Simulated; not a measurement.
# GeH5 (doublet): correlated methods under varied settings at distance Ge1–H5 along a hydrogen transfer = 2.005 Å

Aim: run GeH5 (doublet) at one geometry under a spread of methods and options, and see what each costs and gives.

The runs use an electronic-structure code, Gaussian basis; the settings change from run to run.

10 further runs of the same task are left out: 2 for a mislabelled method, 5 that didn't finish, 3 set aside as unsound or not needed.

## 1. The system

The geometry derives from fragments relaxed apart (PBE0/def2-TZVP) and kept rigid, so it is no stationary point. A hydrogen atom is moved between rigid fragments. No spin-orbit coupling is included. The filled d shell of Ge may be among the frozen orbitals whatever the setting's name suggests; the logs give the count.

6 atoms, charge 0, spin multiplicity 2.

Atoms are counted from 1 here; the program's logs count them from 0.

Bond lengths: Ge1–H2 1.534 Å, Ge1–H3 1.534 Å, Ge1–H4 1.534 Å. Angles: H2–Ge1–H3 109.5°, H2–Ge1–H4 109.5°, H3–Ge1–H4 109.5°.

Coordinates:

```xyz
6

Ge   -0.04423    0.00000    0.00000
H    -0.55568    1.44660    0.00000
H    -0.55568   -0.72330    1.25279
H    -0.55568   -0.72330   -1.25279
H     1.96077    0.00000    0.00000
H     2.89377    0.00000    0.00000
```

## 2. HF/cc-pVDZ

The input, in.yaml:

```yaml
crystal:
  periodic: [false, false, false]
  atoms:
    - {symbol: Ge, position_ang: [-0.044229, 0.000000, 0.000000]}
    - {symbol: H, position_ang: [-0.555679, 1.446599, 0.000000]}
    - {symbol: H, position_ang: [-0.555679, -0.723300, 1.252791]}
    - {symbol: H, position_ang: [-0.555679, -0.723299, -1.252792]}
    - {symbol: H, position_ang: [1.960771, 0.000000, 0.000000]}
    - {symbol: H, position_ang: [2.893771, 0.000000, 0.000000]}
basis:
  gaussian: {orbitals: cc-pVDZ}
magnetization: {spin_polarized: true, initial_magnetization: 1}
hamiltonian: {xc: hf}
output: {forces: true, orbitals: {seedname: orbitals}}
```

Run with:

```sh
$ dft run in.yaml --threads 1 --pin off --events-out ev --progress --plain --max-ram 2393MiB
```

Log:

```text
Functional definition: HF
  name "HF"
  cite "Fock, Z. Phys. 61, 126 (1930) doi:10.1007/BF01340294"
  parent pbe
  exchange = exact_x
  correlation = 0
541 factors; integrals over basis functions are off by at most 1.1e-3 eV
mean field evaluation 1: about -56548.1295 eV, gradient 7.3e0 eV
mean field evaluation 2: about -56548.1375 eV, gradient 7.3e0 eV
mean field evaluation 4: about -56548.8306 eV, gradient 8.9e-1 eV
mean field evaluation 8: about -56548.8484 eV, gradient 3.2e-3 eV
mean field -56548.84837995 eV, -2078.1318477769 hartree, gradient 2.3e-5 eV, S^2 0.780071; 0 other end points of the search recorded, 0 dependent functions left out
the calculation of the forces begins
reference -56548.84837995 eV, -2078.1318477769 hartree; 19, 18 occupied and 33, 34 virtual orbitals, 541 factors
Total energy: -56548.84837995 eV, -2078.1318477769 hartree
Atom 0 at    -0.044229     0.000000     0.000000 Å, force    -0.685131    -0.000000    -0.000000 eV/Å
Atom 1 at    -0.555679     1.446599     0.000000 Å, force     0.058419     0.090404     0.000000 eV/Å
Atom 2 at    -0.555679    -0.723300     1.252791 Å, force     0.058419    -0.045202     0.078292 eV/Å
Atom 3 at    -0.555679    -0.723299    -1.252792 Å, force     0.058419    -0.045202    -0.078292 eV/Å
Atom 4 at     1.960771     0.000000     0.000000 Å, force     2.572169     0.000000     0.000000 eV/Å
Atom 5 at     2.893771     0.000000     0.000000 Å, force    -2.062294    -0.000000    -0.000000 eV/Å
Dipole moment:    -0.010742     0.000000    -0.000000 e Å
```

It took 0.84 s on 1 thread of Arm Neoverse V1, shared host.

From the report: ⟨S²⟩ of the determinant 0.780 (pure doublet: 0.75).

## 3. MP2 on ROHF/cc-pVDZ

Changes to in.yaml since step 2:

```diff
@@ -10,5 +10,4 @@
 basis:
-  gaussian: {orbitals: cc-pVDZ}
-magnetization: {spin_polarized: true, initial_magnetization: 1}
-hamiltonian: {xc: hf}
-output: {forces: true, orbitals: {seedname: orbitals}}
+  gaussian: {orbitals: cc-pVDZ, fitting: {mean_field: def2-universal-jkfit}}
+magnetization: {spin_polarized: false, initial_magnetization: 1}
+correlation: {method: mp2, electrons: valence}
```

Launched as before.

Log:

```text
Functional definition: HF
  name "HF"
  cite "Fock, Z. Phys. 61, 126 (1930) doi:10.1007/BF01340294"
  parent pbe
  exchange = exact_x
  correlation = 0
356 factors; integrals over basis functions are off by at most 3.7e-1 eV
mean field evaluation 1: about -56548.1269 eV, gradient 8.9e0 eV
mean field evaluation 2: about -56548.6375 eV, gradient 2.3e0 eV
mean field evaluation 4: about -56548.6892 eV, gradient 2.0e-1 eV
mean field -56548.69037363 eV, -2078.1260411521 hartree, gradient 2.3e-6 eV, S^2 0.750000; 0 other end points of the search recorded, 0 dependent functions left out
mean field evaluation 8: about -56548.1383 eV, gradient 7.3e0 eV
9 core orbitals not correlated: weight in the atoms' cores, before any rotation towards them, 1.000 or more for the frozen orbitals, at most 0.000 for the correlated occupied ones
reference -56548.69037363 eV, -2078.1260411521 hartree; 10, 9 occupied and 33, 34 virtual orbitals, 356 factors
second order -3.95659250 eV of doubles, -0.06544125 eV of singles
Total energy: -56552.71240739 eV, -2078.2738481662 hartree
```

Wall time 0.48 s (1 thread of Arm Neoverse V1, shared host).

## 4. NEVPT4(SD)(3,8)/6-31G

Changes to in.yaml since step 3:

```diff
@@ -10,4 +10,5 @@
 basis:
-  gaussian: {orbitals: cc-pVDZ, fitting: {mean_field: def2-universal-jkfit}}
+  gaussian: {orbitals: 6-31G}
 magnetization: {spin_polarized: false, initial_magnetization: 1}
-correlation: {method: mp2, electrons: valence}
+correlation: {method: fic_nevpt4_sd, electrons: outside_noble_gas, active_space: {window: {electrons: 3, orbitals: 8}}}
+scf: {lower_state_search: full}
```

The command is unchanged.

Log:

```text
Functional definition: HF
  name "HF"
  cite "Fock, Z. Phys. 61, 126 (1930) doi:10.1007/BF01340294"
  parent pbe
  exchange = exact_x
  correlation = 0
410 factors; integrals over basis functions are off by at most 8.0e-4 eV
mean field evaluation 1: about -56539.3626 eV, gradient 8.2e0 eV
mean field evaluation 2: about -56539.3647 eV, gradient 8.2e0 eV
mean field evaluation 4: about -56539.7866 eV, gradient 1.3e0 eV
mean field evaluation 8: about -56539.7932 eV, gradient 4.0e-3 eV
mean field evaluation 16: about -56539.4979 eV, gradient 7.2e0 eV
mean field evaluation 32: about -56539.7932 eV, gradient 1.2e-3 eV
mean field -56539.79323852 eV, -2077.7990774673 hartree, gradient 9.1e-6 eV, S^2 0.750000; 3 other end points of the search recorded, 0 dependent functions left out
reference -56539.79323852 eV, -2077.7990774673 hartree; 19, 18 occupied and 20, 21 virtual orbitals, 410 factors
state -56540.67008667 eV, -2077.8313010423 hartree
state -56540.67008667 eV, -2077.8313010423 hartree; corrected -56542.53979144 eV, -2077.9000114253 hartree
state -56540.35275388 eV, -2077.8196392774 hartree
state -56540.35275388 eV, -2077.8196392774 hartree; corrected -56542.44108461 eV, -2077.8963840164 hartree
state -56540.67008667 eV, -2077.8313010423 hartree; corrected -56542.53979144 eV, -2077.9000114253 hartree
WARN: 1 active orbitals are nearly empty or full. The corrections depend on them more than the energy does, and are more stable in an active space without them
Total energy: -56542.53979144 eV, -2077.9000114253 hartree
```

It took 8 s on 1 thread of Arm Neoverse V1, shared host; peak memory 0.26 GiB.

From the report: 224 determinants; active occupations 1.96, 1.00, 0.04, 0.00, 0.00, 0.00, 0.00, 0.00. The report marks this result as in doubt.

## 5. NEVPT2(1,8)/6-31G

Changes to in.yaml since step 4:

```diff
@@ -12,3 +12,3 @@
 magnetization: {spin_polarized: false, initial_magnetization: 1}
-correlation: {method: fic_nevpt4_sd, electrons: outside_noble_gas, active_space: {window: {electrons: 3, orbitals: 8}}}
-scf: {lower_state_search: full}
+hamiltonian: {pseudopotentials: {relativity: scalar}}
+correlation: {method: sc_nevpt2, electrons: valence, active_space: {window: {electrons: 1, orbitals: 8}, states: [{multiplicity: 2, weights: [1, 1, 0.5]}]}}
```

Launched as before.

Log:

```text
Functional definition: HF
  name "HF"
  cite "Fock, Z. Phys. 61, 126 (1930) doi:10.1007/BF01340294"
  parent pbe
  exchange = exact_x
  correlation = 0
718 factors; integrals over basis functions are off by at most 1.4e-7 eV
mean field evaluation 1: about -57012.0439 eV, gradient 8.6e0 eV
mean field evaluation 2: about -57012.0745 eV, gradient 8.7e0 eV
mean field evaluation 4: about -57012.4908 eV, gradient 6.7e-1 eV
mean field evaluation 8: about -57012.4951 eV, gradient 9.1e-2 eV
mean field -57012.49543526 eV, -2095.1705627883 hartree, gradient 3.6e-6 eV, S^2 0.750000; 0 other end points of the search recorded, 0 dependent functions left out
reference -57012.49543526 eV, -2095.1705627883 hartree; 19, 18 occupied and 20, 21 virtual orbitals, 718 factors
state -57012.39747999 eV, -2095.1669629987 hartree
state -57006.29297683 eV, -2094.9426266453 hartree
state -57006.28496739 eV, -2094.9423323037 hartree
state -57012.39747999 eV, -2095.1669629987 hartree; corrected -57018.74344346 eV, -2095.4001728547 hartree
state -57006.29297683 eV, -2094.9426266453 hartree; corrected -57012.51085588 eV, -2095.1711294856 hartree
state -57006.28496739 eV, -2094.9423323037 hartree; corrected -57012.50877010 eV, -2095.1710528349 hartree
WARN: 5 active orbitals are nearly empty or full. The corrections depend on them more than the energy does, and are more stable in an active space without them
Total energy: -57015.00347376 eV, -2095.2627315031 hartree
Relativity: scalar
```

It took 2.8 s on 1 thread of Arm Neoverse V1, shared host.

From the report: 8 determinants; active occupations (of the averaged states) 0.40, 0.40, 0.20, 0.00, 0.00, 0.00, 0.00, 0.00. The report marks this result as in doubt.

## 6. CISD/def2-SVPD

Changes to in.yaml since step 5:

```diff
@@ -10,5 +10,5 @@
 basis:
-  gaussian: {orbitals: 6-31G}
+  gaussian: {orbitals: def2-SVPD}
 magnetization: {spin_polarized: false, initial_magnetization: 1}
-hamiltonian: {pseudopotentials: {relativity: scalar}}
-correlation: {method: sc_nevpt2, electrons: valence, active_space: {window: {electrons: 1, orbitals: 8}, states: [{multiplicity: 2, weights: [1, 1, 0.5]}]}}
+correlation: {active_space: {ras: {orbitals: [4, 1, 59], electrons: 9, max_holes: 2, max_particles: 2}, fixed_orbitals: true}}
+output: {forces: true}
```

The command is unchanged.

Log:

```text
Functional definition: HF
  name "HF"
  cite "Fock, Z. Phys. 61, 126 (1930) doi:10.1007/BF01340294"
  parent pbe
  exchange = exact_x
  correlation = 0
766 factors; integrals over basis functions are off by at most 1.3e-3 eV
mean field evaluation 1: about -56541.8643 eV, gradient 9.5e0 eV
mean field evaluation 2: about -56541.8658 eV, gradient 9.5e0 eV
mean field evaluation 4: about -56542.4517 eV, gradient 1.8e0 eV
mean field evaluation 8: about -56542.4623 eV, gradient 3.8e-3 eV
mean field -56542.46234325 eV, -2077.8971652571 hartree, gradient 3.0e-6 eV, S^2 0.750000; 0 other end points of the search recorded, 0 dependent functions left out
reference -56542.46234325 eV, -2077.8971652571 hartree; 19, 18 occupied and 59, 60 virtual orbitals, 766 factors
state -56546.80519019 eV, -2078.0567619384 hartree
the calculation of the forces begins
Total energy: -56546.80519019 eV, -2078.0567619384 hartree
Atom 0 at    -0.044229     0.000000     0.000000 Å, force    -0.562493    -0.000000    -0.000000 eV/Å
Atom 1 at    -0.555679     1.446599     0.000000 Å, force     0.037500     0.146913     0.000000 eV/Å
Atom 2 at    -0.555679    -0.723300     1.252791 Å, force     0.037501    -0.073456     0.127230 eV/Å
Atom 3 at    -0.555679    -0.723299    -1.252792 Å, force     0.037501    -0.073456    -0.127230 eV/Å
Atom 4 at     1.960771     0.000000     0.000000 Å, force     2.559612     0.000000     0.000000 eV/Å
Atom 5 at     2.893771     0.000000     0.000000 Å, force    -2.109621     0.000000    -0.000000 eV/Å
Dipole moment:    -0.005921     0.000000     0.000000 e Å
```

Run time: 15 s. Hardware: 1 thread of Arm Neoverse V1, shared host; peak memory 0.71 GiB.

From the report: 74,971 determinants.

## 7. BCCD(T)/6-31G

Changes to in.yaml since step 6:

```diff
@@ -10,5 +10,7 @@
 basis:
-  gaussian: {orbitals: def2-SVPD}
+  gaussian: {orbitals: 6-31G}
 magnetization: {spin_polarized: false, initial_magnetization: 1}
-correlation: {active_space: {ras: {orbitals: [4, 1, 59], electrons: 9, max_holes: 2, max_particles: 2}, fixed_orbitals: true}}
-output: {forces: true}
+hamiltonian: {xc: {name: r2SCAN}}
+correlation: {method: bccd_t, electrons: all}
+accuracy: high
+scf: {lower_state_search: off}
```

Launched as before.

Log:

```text
Functional definition: r2SCAN
  name "r2SCAN"
  cite "Furness, Kaplan, Ning, Perdew & Sun, J. Phys. Chem. Lett. 11, 8208 (2020) doi:10.1021/acs.jpclett.0c02405"
  cite "Furness, Kaplan, Ning, Perdew & Sun, J. Phys. Chem. Lett. 11, 9248 (2020) doi:10.1021/acs.jpclett.0c03077"
  parent r2scan
  parameter k0 = 0.174
  parameter k1 = 0.065
  parameter a1 = 4.9479
  exchange = r2scan_x(k0 = k0, k1 = k1, a1 = a1)
  correlation = r2scan_c
these checks for a lower state are left out or cut short: stability, starts, cluster_reference, orbital_swaps, neighbouring_geometries, increment
720 factors; integrals over basis functions are off by at most 4.4e-9 eV
mean field evaluation 1: about -56586.1774 eV, gradient 1.0e1 eV
mean field evaluation 2: about -56586.1704 eV, gradient 1.0e1 eV
mean field evaluation 4: about -56586.3638 eV, gradient 1.2e0 eV
mean field evaluation 8: about -56586.3652 eV, gradient 4.8e-3 eV
mean field evaluation 16: about -56586.3652 eV, gradient 8.6e-7 eV
mean field -56586.36516651 eV, -2079.5105642534 hartree, gradient 2.7e-8 eV, S^2 0.750000; 0 other end points of the search recorded, 0 dependent functions left out
reference -56539.50324830 eV, -2077.7884205234 hartree; 19, 18 occupied and 20, 21 virtual orbitals, 720 factors
second order -7.82629223 eV of doubles, -0.31806665 eV of singles
cycle   1  -7.78063360 eV  change    3.6e-1 eV  update   6.9e-2
cycle   2  -8.15020776 eV  change   -3.7e-1 eV  update   2.8e-2
cycle   3  -8.19789848 eV  change   -4.8e-2 eV  update   1.2e-2
cycle   4  -8.18823151 eV  change    9.7e-3 eV  update   3.1e-3
cycle   5  -8.19201367 eV  change   -3.8e-3 eV  update   1.3e-3
cycle   6  -8.19165796 eV  change    3.6e-4 eV  update   4.6e-4
cycle   7  -8.19182850 eV  change   -1.7e-4 eV  update   1.3e-4
cycle   8  -8.19190717 eV  change   -7.9e-5 eV  update   5.0e-5
cycle   9  -8.19190834 eV  change   -1.2e-6 eV  update   1.3e-5
cycle  10  -8.19190370 eV  change    4.6e-6 eV  update   4.9e-6
cycle  11  -8.19190642 eV  change   -2.7e-6 eV  update   1.8e-6
cycle  12  -8.19190479 eV  change    1.6e-6 eV  update   7.5e-7
cycle  13  -8.19190529 eV  change   -5.0e-7 eV  update   2.7e-7
cycle  14  -8.19190557 eV  change   -2.8e-7 eV  update   1.2e-7
cycle  15  -8.19190542 eV  change    1.5e-7 eV  update   6.0e-8
cycle  16  -8.19190545 eV  change   -3.2e-8 eV  update   3.1e-8
cycle  17  -8.19190544 eV  change    7.3e-9 eV  update   1.8e-8
cycle  18  -8.19190489 eV  change    5.5e-7 eV  update   8.6e-8
cycle  19  -8.19190482 eV  change    7.1e-8 eV  update   2.9e-8
cycle  20  -8.19190479 eV  change    3.3e-8 eV  update   7.8e-9
cycle  21  -8.19190480 eV  change   -9.6e-9 eV  update   3.0e-9
cycle  22  -8.19190480 eV  change   -2.2e-9 eV  update   1.3e-9
perturbative correction -0.12030771 eV, -0.0044212269 hartree
Total energy: -56547.81546082 eV, -2078.0938886990 hartree
Checks for a lower state left out: stability, starts, cluster_reference, orbital_swaps, neighbouring_geometries, increment
```

Wall time 13 s (1 thread of Arm Neoverse V1, shared host).

From the report: correlation -8.3122 eV; largest double amplitude 0.05.

## 8. CASSCF(5,5)/cc-pVDZ

Changes to in.yaml since step 7:

```diff
@@ -10,7 +10,6 @@
 basis:
-  gaussian: {orbitals: 6-31G}
+  gaussian: {orbitals: cc-pVDZ, point_charges: [{charge: 1.00, position_ang: [7.578, -0.485, -0.016]}]}
 magnetization: {spin_polarized: false, initial_magnetization: 1}
-hamiltonian: {xc: {name: r2SCAN}}
-correlation: {method: bccd_t, electrons: all}
+hamiltonian: {pseudopotentials: {relativity: none}}
+correlation: {active_space: {window: {electrons: 5, orbitals: 5}, states: [{multiplicity: 2, weights: [1, 1, 1, 0.5]}]}}
 accuracy: high
-scf: {lower_state_search: off}
```

Launched as before.

Log:

```text
Functional definition: HF
  name "HF"
  cite "Fock, Z. Phys. 61, 126 (1930) doi:10.1007/BF01340294"
  parent pbe
  exchange = exact_x
  correlation = 0
1125 factors; integrals over basis functions are off by at most 4.6e-9 eV
mean field evaluation 1: about -56548.1663 eV, gradient 8.9e0 eV
mean field evaluation 2: about -56548.1812 eV, gradient 9.0e0 eV
mean field evaluation 4: about -56548.7438 eV, gradient 7.2e-1 eV
mean field evaluation 8: about -56548.7495 eV, gradient 3.4e-3 eV
mean field -56548.74947893 eV, -2078.1282132315 hartree, gradient 2.6e-8 eV, S^2 0.750000; 0 other end points of the search recorded, 0 dependent functions left out
reference -56548.74947893 eV, -2078.1282132315 hartree; 19, 18 occupied and 33, 34 virtual orbitals, 1125 factors
state -56549.30172920 eV, -2078.1485080549 hartree
state -56543.60337572 eV, -2077.9390974269 hartree
state -56543.32008686 eV, -2077.9286867533 hartree
state -56542.69992688 eV, -2077.9058962942 hartree
2 active orbitals were swapped for others, from the solution at -56544.97932384 eV, -2077.9896625876 hartree to that at -56545.02147292 eV, -2077.9912115377 hartree; typed "places" are swapped only where nearly empty or full, and so, without "given_window_search", are "orbital_numbers", "shells" and a window whose orbitals a file names under [Active]
Total energy: -56545.02147292 eV, -2077.9912115377 hartree
```

It took 17 s on 1 thread of Arm Neoverse V1, shared host.

From the report: 100 determinants; active occupations (of the averaged states) 1.80, 1.69, 1.15, 0.21, 0.15.

## 9. The runs in one table

Where basis and cores are those of an earlier UCCSDT(Q)/cc-pVDZ run (-56553.2332 eV), and the state is the same kind, the miss against it is given. † marks a result that the program doubts.

```csv
level,correlated,functions,energy (eV),from UCCSDT(Q) (meV),time
HF/cc-pVDZ,,52,-56548.8484,4384.9,0.84 s
MP2 on ROHF/cc-pVDZ,valence,52,-56552.7124,,0.48 s
"NEVPT4(SD)(3,8)/6-31G †",outside noble gas,39,-56542.5398,,8 s
"NEVPT2(1,8)/6-31G (mean of several states, relativity set) †",valence,39,-57015.0035,,2.8 s
CISD/def2-SVPD,outside noble gas,78,-56546.8052,,15 s
BCCD(T)/6-31G (on r2SCAN orbitals),all,39,-56547.8155,,13 s
"CASSCF(5,5)/cc-pVDZ (mean of several states, beside a point charge)",,52,-56545.0215,,17 s
```

## 10. Outcome

| quantity | value |
| --- | --- |
| runs | 7 |
| quickest | MP2 on ROHF/cc-pVDZ, 0.48 s |
| slowest | CASSCF(5,5)/cc-pVDZ (mean of several states, beside a point charge), 17 s |

**Reading.** Total energies in different bases, with other cores or another treatment of relativity can't be set against each other. CASSCF(5,5)/cc-pVDZ (mean of several states, beside a point charge) took 34 times as long as MP2 on ROHF/cc-pVDZ; the jobs differ in more than the method. Hartree-Fock, CASSCF and CASCI lack dynamic correlation by design.
